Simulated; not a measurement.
**Ba2Cd: response to strain**

Aim: deform Ba2Cd (equal xy, yz and zx engineering shear strains of -1 %) and compute stress, forces and field gradients with LAPW and PAW.

Method: DFT PBEsol, scalar-relativistic.

4 further runs of the same task are left out: 4 that didn't finish. Runs told in other sessions of the task aren't counted.

## 1. The structure to begin with

Symmetry: I4/mmm, No. 139, tetragonal system. Conventional cell: a = 4.272 Å, b = 4.272 Å, c = 15.200 Å, α = 90.00°, β = 90.00°, γ = 90.00°. Around Ba (site symmetry 4mm) lie 4 Cd at 3.61 Å and 1 Ba at 3.95 Å. Around Cd (site symmetry 4/mmm) lie 8 Ba at 3.61 Å.

Structure file:

```xyz
3
Lattice="-2.1360 2.1360 7.6000 2.1360 -2.1360 7.6000 2.1360 2.1360 -7.6000" Properties=species:S:1:pos:R:3 pbc="T T T"
Ba    0.0000    0.0000    5.6240
Ba    0.0000    0.0000    9.5760
Cd    0.0000    0.0000    0.0000
```

Atoms are numbered in the order of the input: Ba1, Ba2, Cd3.

## 2. The deformed structure

Space group I4/mmm before, C2/m after.

## 3. LAPW, all electrons

input.yaml reads:

```yaml
crystal:
  lattice:
    - [-2.18468, 2.10868, 7.6]
    - [2.10868, -2.18468, 7.6]
    - [2.16332, 2.16332, -7.62136]
  atoms:
    - { symbol: Ba, position: [0.37, 0.37, 0.0] }
    - { symbol: Ba, position: [0.63, 0.63, 0.0] }
    - { symbol: Cd, position: [0.0, 0.0, 0.0] }
kpoints:
  mp_grid: { grid: [14, 14, 14] }
  band_path:
    path:
      - [0.0, 0.0, 0.0]
      - [-0.5, -0.5, 0.5]
      - [-0.965191511, -0.034808489, 0.5]
      - [-0.034808489, 0.034808489, -0.5]
      - [0.0, 0.0, -0.5]
      - [0.0, 0.0, 0.0]
      - [-0.5, 0.5, 0.0]
      - [-0.5, 0.0, 0.0]
      - [0.0, 0.0, 0.0]
    npoints: 5
scf:
  occupations: { method: fermi_dirac, width: 0.05 }
hamiltonian:
  xc: pbesol
  pseudopotentials: { kind: all_electron, lapw: { basis_error: 0.0005 } }
output:
  forces: true
  stress: true
  eigenvalues: true
```

Command:

```console
$ dft run input.yaml --threads 1 --pin off --max-ram 4096MiB --backend cpu --events-out ev --progress --plain --runs-dir out
```

The program printed, shortened:

```text
LAPW: plane waves up to 6.077 Å⁻¹, error target 5.0e-4 eV per atom; small_component_spin mean_spin; Cd in spheres of 1.857 Å, 20 of its electrons in bands, Dirac shells []; Ba in spheres of 1.717 Å, 28 of its electrons in bands, Dirac shells []
[...]
Pseudopotentials: kind: all_electron
Pseudopotential: Ba, LAPW, valence charge 28, Koelling and Harmon's equation, gaussian nucleus
Pseudopotential: Cd, LAPW, valence charge 20, Koelling and Harmon's equation, gaussian nucleus
Functional definition: PBEsol
[...]
Crystal: 3 atoms, lattice volume = 138.689 Å³
Basis set: ecut = 140.72078626067875 eV, 507 PW (Γ), FFT grids on a1+a3, a2+a3, −a1−a2−a3, exchange–correlation at level 2
Bands: 46, of which v1, the nominal top of the filled ones, is band 38 counted from 1 (37 counted from 0)
Symmetry: 4 space group operations
Space group: C2/m (ITA 12), of the structure as read, at distance tolerance 5.2e-5 Å
k-points: 744 of 2744
[...]
SCF iter   1: F=—  HF=-594736.711242 eV  |F-HF|=—  |Δ(HF+E_count)|=         —  Δρ=7.10e-3  dr2=4.99e-1  ethr=6.57e-4  ⟨swp⟩=2.7  Hψ=222061  notcnv=0
[...]
the basis was enlarged: its passes take 219.8 KiB over the memory plan, 1 of 1 planned eigensolver slots
[...]
SCF iter  11: F=-594736.495774 eV  HF=-594736.495774 eV  |F-HF|=1.61e-8  |Δ(HF+E_count)|=   3.12e-8  Δρ=2.68e-6  dr2=2.62e-8  ethr=3.45e-10  ⟨swp⟩=2.0  Hψ=112094  notcnv=0
[...]
the search or the solves at the SCF's close seem to have found levels that the self-consistency loop had missed (the run counts 1). By its estimate they hold under 1e-12 electrons; where the run keeps them, the occupations were computed again with them
NSCF: frozen V_eff on 41 k-points
SCF converged after 11 iterations
Free energy (F): -594736.495774 eV
[...]
E sigma→0 (E₀):  -594736.482041 eV
Entropy (-TS):   -0.027467 eV (-9.156 meV/atom)
Fermi energy:    9.257162 eV
[...]
--- Forces (eV/Å), atoms counted from 1 ---
  atom   1  Ba    -0.01414748    -0.01414748     0.00574297
  atom   2  Ba     0.01414748     0.01414748    -0.00574297
  atom   3  Cd     0.00000000     0.00000000     0.00000000
[...]
--- Stress (GPa, compression-positive) ---
       -0.845006       0.114592       0.120658
        0.114592      -0.845006       0.120658
        0.120658       0.120658      -0.751427
  P = ⅓ Tr σ = -0.8138 GPa (-8.138 kbar)
--- Band table (eV; the first three rows and the last of 744) ---
[...]
```

Run time: 9.1 min. Hardware: 1 thread of Arm Neoverse V2, shared host; peak memory 3.3 GiB.

Read from it: pressure -0.81 GPa; no gap; largest force 0.021 eV/Å.

## 4. PAW with frozen cores

input.yaml reads:

```yaml
crystal:
  lattice:
    - [-2.18468, 2.10868, 7.6]
    - [2.10868, -2.18468, 7.6]
    - [2.16332, 2.16332, -7.62136]
  atoms:
    - { symbol: Ba, position: [0.37, 0.37, 0.0] }
    - { symbol: Ba, position: [0.63, 0.63, 0.0] }
    - { symbol: Cd, position: [0.0, 0.0, 0.0] }
kpoints:
  mp_grid: { grid: [14, 14, 14] }
scf:
  occupations: { method: fermi_dirac, width: 0.05 }
hamiltonian:
  xc: pbesol
  pseudopotentials: { kind: paw }
output:
  forces: true
  stress: true
  eigenvalues: true
  efg: { contact_densities: true }
```

Command:

```console
$ dft run input.yaml --threads 1 --pin off --max-ram 4096MiB --backend cpu --events-out ev --progress --plain --runs-dir out
```

The program printed, shortened:

```text
[...]
Cd, Ba: output.efg is read without spin–orbit coupling, which moves field gradients at and beside such atoms by some per cent and up to a factor of two; PAW files take it under magnetization.noncollinear and magnetization.spin_orbit
[...]
Pseudopotentials: kind: paw
Pseudopotential: Ba, paw, valence charge 10, recommended cutoff 420 eV (normal)
Pseudopotential: Cd, paw, valence charge 20, recommended cutoff 420 eV (normal)
[... 1 set-up line as earlier in the session ...]
[...]
Crystal: 3 atoms, lattice volume = 138.689 Å³
Basis set: ecut = 420 eV, 2677 PW (Γ), FFT grids on a1+a3, a2+a3, −a1−a2−a3, exchange–correlation on 60×60×120 points (8 copies of the dense FFT grid, shifted against one another)
Bands: 24, of which v1, the nominal top of the filled ones, is band 20 counted from 1 (19 counted from 0)
[... 1 set-up line as earlier in the session ...]
[...]
  atom   2  Ba     0.01416819     0.01416819    -0.00545196
  atom   3  Cd    -0.00000000     0.00000000     0.00000000
[...]
--- Stress (GPa, compression-positive) ---
       -0.845567       0.114679       0.120728
        0.114679      -0.845567       0.120728
        0.120728       0.120728      -0.751368
  P = ⅓ Tr σ = -0.8142 GPa (-8.142 kbar)
--- PAW observables at the nuclei: V_zz in 10²¹ V/m², potentials from the cell's mean, atoms counted from 1 ---
  atom   1  Ba V_zz =    +1.376818   η = 0.1808   by run symmetry: allowed
            electrostatic potential = -9620.647760 V   contact ρ = 2062673.350741 e/Å³
  atom   2  Ba V_zz =    +1.376818   η = 0.1808   by run symmetry: allowed
            electrostatic potential = -9620.647760 V   contact ρ = 2062673.350741 e/Å³
  atom   3  Cd V_zz =    +1.702946   η = 0.1812   by run symmetry: allowed
            electrostatic potential = -7704.171484 V   contact ρ = 1034460.715927 e/Å³
--- Band table (eV; the first three rows and the last of 744) ---
[... band rows left out ...]
[...]
```

Wall time 2 min (1 thread of Arm Neoverse V2, shared host); peak memory 1.8 GiB.

This run gives: pressure -0.81 GPa; no gap; largest force 0.021 eV/Å; Vzz Ba1 1.38 (η = 0.18), Cd3 1.70 (η = 0.18) (10²¹ V/m²).

## 5. Stress and forces compared

Stress (GPa, compression positive):

```tsv
method	xx	yy	zz	yz	xz	xy
LAPW	-0.85	-0.85	-0.75	0.12	0.12	0.11
PAW	-0.85	-0.85	-0.75	0.12	0.12	0.11
```

Forces (eV/Å):

```tsv
atom	LAPW x	LAPW y	LAPW z	PAW x	PAW y	PAW z
Ba1	-0.014	-0.014	0.006	-0.014	-0.014	0.005
Ba2	0.014	0.014	-0.006	0.014	0.014	-0.005
Cd3	0.000	0.000	0.000	0.000	0.000	0.000
```

| method | pressure (GPa) | largest force (eV/Å) | Vzz Ba1 (10²¹ V/m²) | Vzz Cd3 (10²¹ V/m²) | SCF cycles, by the record's count |
| --- | --- | --- | --- | --- | --- |
| LAPW | -0.81 | 0.021 | – | – | 11 |
| PAW | -0.81 | 0.021 | 1.38 | 1.70 | 6 |

## 6. Results

```
                                 quantity                      value
                                 pressure  LAPW -0.81, PAW -0.81 GPa
largest shear or deviatoric stress (LAPW)                   0.12 GPa
```

What this shows: The largest part of the stress beyond the pressure is 0.12 GPa in size; the atoms are carried along and not relaxed. No run of the undeformed cell stands beside it, so pressure and stress hold what the given cell had before the change, as far as its symmetry allows. PAW: stress within 0.01 GPa of LAPW, forces within 1 meV/Å. Spin-orbit coupling is left out, though the cell holds Ba; in elements this heavy it can shift bands and gaps by tenths of an eV.
